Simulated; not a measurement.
# Sr3Ag (Pm-3m): supercell folding check, by script

The task is a supercell folding check, for Sr3Ag (Pm-3m).

Program: the Python package of the program. Level of theory: DFT PBEsol, plane waves, PAW. These are calculated values, not measurements.

### Step 1. Starting point

It takes space group Pm-3m (No. 221, cubic). The conventional cell has a = 5.491 Å, b = 5.491 Å, c = 5.491 Å, α = 90.00°, β = 90.00°, γ = 90.00°. Sr (site symmetry 4/mmm) is surrounded by 8 Sr at 3.88 Å and 4 Ag at 3.88 Å. Ag (site symmetry m-3m) is surrounded by 12 Sr at 3.88 Å.

The script holds or builds the structure itself.

### Step 2. Script

File run_fold.py:

```python
# -*- coding: utf-8 -*-
"""A supercell of Sr3Ag must give the energy of the small cell."""

import logging
import sys

import dft as az
import numpy as np

logging.basicConfig(stream=sys.stdout, format="%(levelname)s %(message)s")
logger = logging.getLogger("sr3ag")
logger.setLevel(logging.INFO)

vectors = np.array([
    [5.490875, 0.0, 0.0],
    [0.0, 5.490875, 0.0],
    [0.0, 0.0, 5.490875],
])
xtal = (
    az.Lattice.of(vectors)
    .atom("Sr", [0.0, 0.5, 0.5])
    .atom("Sr", [0.5, 0.0, 0.5])
    .atom("Sr", [0.5, 0.5, 0.0])
    .atom("Ag", [0.0, 0.0, 0.0])
)

# the mesh shrinks as the cell grows, so that all cells sample the same points
mesh = (4, 4, 4)
rows = []
for repeats in [(1, 1, 1), (1, 2, 1), (2, 2, 1)]:
    base = (
        xtal.supercell(*repeats).calculation()
        .pseudopotentials("paw")
        .occupations("methfessel_paxton")  # smearing steadies the SCF of a metal
        .functional("PBEsol")
        .basis(470)
        .kpoints(*(k // n for k, n in zip(mesh, repeats)))  # the mesh must be finer for metals
    )
    data = base.run(threads=1, pin="off").report
    n = len(data["lattice"]["sites"])
    rows.append((repeats, n, data["free_energy_ev"] / n, data["fermi_energy_ev"], data["n_kpoints"], data["n_symmetry_ops"]))
lines = [",".join(["repeats", "atoms", "F/atom eV", "Fermi level eV", "k-points", "symmetry operations"])] + [",".join(f"{v:.4f}" if isinstance(v, float) else str(v) for v in row) for row in rows]
print("\n".join(lines))
with open("fold.csv", "w") as handle:
    handle.write("\n".join(lines) + "\n")
```

### Step 3. What the engine is handed

The package turns the script's settings into the engine's input (first run):

```yaml
crystal:
  lattice:
    - [5.490875, 0.0, 0.0]
    - [0.0, 5.490875, 0.0]
    - [0.0, 0.0, 5.490875]
  atoms:
    - { symbol: Sr, position: [0.0, 0.5, 0.5] }
    - { symbol: Sr, position: [0.5, 0.0, 0.5] }
    - { symbol: Sr, position: [0.5, 0.5, 0.0] }
    - { symbol: Ag, position: [0.0, 0.0, 0.0] }
basis:
  ecutwfc: 470.0
kpoints:
  mp_grid:
    grid: [4, 4, 4]
hamiltonian:
  xc: pbesol
  pseudopotentials:
    kind: paw
scf:
  occupations:
    method: methfessel_paxton
```

### Step 4. Running it

Started as:

```
$ python run_fold.py
```

The program printed:

```text
repeats,atoms,F/atom eV,Fermi level eV,k-points,symmetry operations
(1, 1, 1),4,-4499.6624,6.8323,10,48
(1, 2, 1),8,-4499.6624,6.8323,12,32
(2, 2, 1),16,-4499.6624,6.8323,9,64
```

It took 66 s on 1 thread of Arm Neoverse V1, shared host; peak memory 1.2 GiB.

### Step 5. Inputs of later runs

The engine's inputs for the other runs:

Run 2, against run 1:

```diff
@@ -10,0 +11 @@
+  supercell: [1, 2, 1]
@@ -15 +16 @@
-    grid: [4, 4, 4]
+    grid: [4, 2, 4]
```

Run 3, against run 1:

```diff
@@ -10,0 +11 @@
+  supercell: [2, 2, 1]
@@ -15 +16 @@
-    grid: [4, 4, 4]
+    grid: [2, 2, 4]
```

### Step 6. What the script built

Run 3 starts from these 16 atoms:

```xyz
16
Lattice="10.982 0.000 0.000 0.000 10.982 0.000 0.000 0.000 5.491" Properties=species:S:1:pos:R:3 pbc="T T T"
Sr    0.000    2.745    2.745
Sr    2.745    0.000    2.745
Sr    2.745    2.745    0.000
Ag    0.000    0.000    0.000
Sr    0.000    8.236    2.745
Sr    2.745    5.491    2.745
Sr    2.745    8.236    0.000
Ag    0.000    5.491    0.000
Sr    5.491    2.745    2.745
Sr    8.236    0.000    2.745
Sr    8.236    2.745    0.000
Ag    5.491    0.000    0.000
Sr    5.491    8.236    2.745
Sr    8.236    5.491    2.745
Sr    8.236    8.236    0.000
Ag    5.491    5.491    0.000
```

Lines on the test bed's own set-up are left out of the output.

A comment line of the script is reworded here; the code is as run.

### Step 7. What each run gave

One row for each of the 3 runs:

```
run            system     k mesh  energy from run 3 (meV/atom)  SCF cycles  CPU time (s)
  1   Sr3Ag (4 atoms)  [4, 4, 4]                          0.00           7           2.5
  2   Sr3Ag (8 atoms)  [4, 2, 4]                          0.00           8            12
  3  Sr3Ag (16 atoms)  [2, 2, 4]                          0.00           8            51
```

Energies are free energies F = E - TS of the smeared occupations. 

### Step 8. What came out

| quantity | value |
| --- | --- |
| runs compared | 3 |
| largest difference per atom | 0.000 meV |

What this shows: Cells and meshes that sample the same points give the same energy per atom. In CPU time, run 3 (Sr3Ag (16 atoms)) cost about 20 times as much as run 1 (Sr3Ag (4 atoms)). For a metal this k-point mesh is coarse: on a finer one energies can move by several to tens of meV an atom and pressures by half a GPa or more, differences at one mesh by less. The structure comes from a database of computed cells and needn't be a stable or known phase. The count of operations in a supercell holds its pure translations too, and an uneven repeat can lower the point group.
